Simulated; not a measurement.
Crystal: FeB2.

```
CELL_PARAMETERS angstrom
3.04500 0.00000 0.00000
-1.52250 2.63705 0.00000
0.00000 0.00000 3.03500
ATOMIC_POSITIONS crystal
Fe 0.00000 0.00000 0.00000
B 0.66667 0.33333 0.50000
B 0.33333 0.66667 0.50000
```

```yaml
Program: an electronic-structure code
Task: relaxation of cell and atoms
Functional: BLYP
Dispersion: D3(BJ)
Potentials_or_basis: built-in PAW
Cutoff: "420 eV (not typed: the program's choice for these potentials)"
k_mesh: 10 × 10 × 9
Occupations: fermi-dirac, width 0.05 eV
Spin: collinear spin, ferromagnetic start
Starting_moments: "[3.0, 0.0, 0.0] μB"
```

At the start: volume 8.12 Å³/atom.

Question: How do energy, volume and symmetry change on relaxing?

Answer: It ends after 10 steps and the volume is 7.24 Å³/atom (-10.9 %); space group P6/mmm (No. 191, to 0.05 Å); moment 0.76 μB per cell.

The path:
```tsv
step	energy change (eV)	largest force (eV/Å)	volume (Å³)
1	0.0000	0.0000	24.37
2	-0.1000	0.0000	23.43
3	-0.1916	0.0000	22.02
4	-0.1950	0.0000	21.74
5	-0.1956	0.0000	21.74
6	-0.1961	0.0000	21.72
7	-0.1961	0.0000	21.74
8	-0.1926	0.0000	21.74
9	-0.1926	0.0000	21.72
10	-0.1926	0.0000	21.72
```

Final structure:
```
CELL_PARAMETERS angstrom
2.93623 0.00000 0.00000
-1.46811 2.54285 0.00000
0.00000 0.00000 2.90840
ATOMIC_POSITIONS crystal
Fe 0.00000 0.00000 0.00000
B 0.66667 0.33333 0.50000
B 0.33333 0.66667 0.50000
```

Caveat: the plane-wave basis is chosen anew once the cell has moved, so the energies of steps on either side of that aren't comparable; the pressure holds a Pulay correction of +0.3 GPa for the finite cutoff; the volume moved by -11 % from the deposited cell, more than functionals usually miss; a cell with one magnetic atom can't hold antiferromagnetic order, which such compounds often take; pairwise dispersion overbinds metals, which lowers pressure and volume; the PAW data sets come from PBE, with cores solved anew for the run's functional, which leaves a small shift of forces and pressure.

The BLYP+D3(BJ) cell relaxation behind this (3 atoms in its input) took 3.5 min of wall time on 2 threads of Intel Xeon at 2.5 GHz (Skylake/Cascade Lake), with a peak memory of 0.47 GiB. Command: `dft run input.yaml --threads 2 --pin off --max-ram 5632MiB --backend cpu --events-out ev --progress --plain --runs-dir out`. The host was shared with other jobs. The program was a development build.
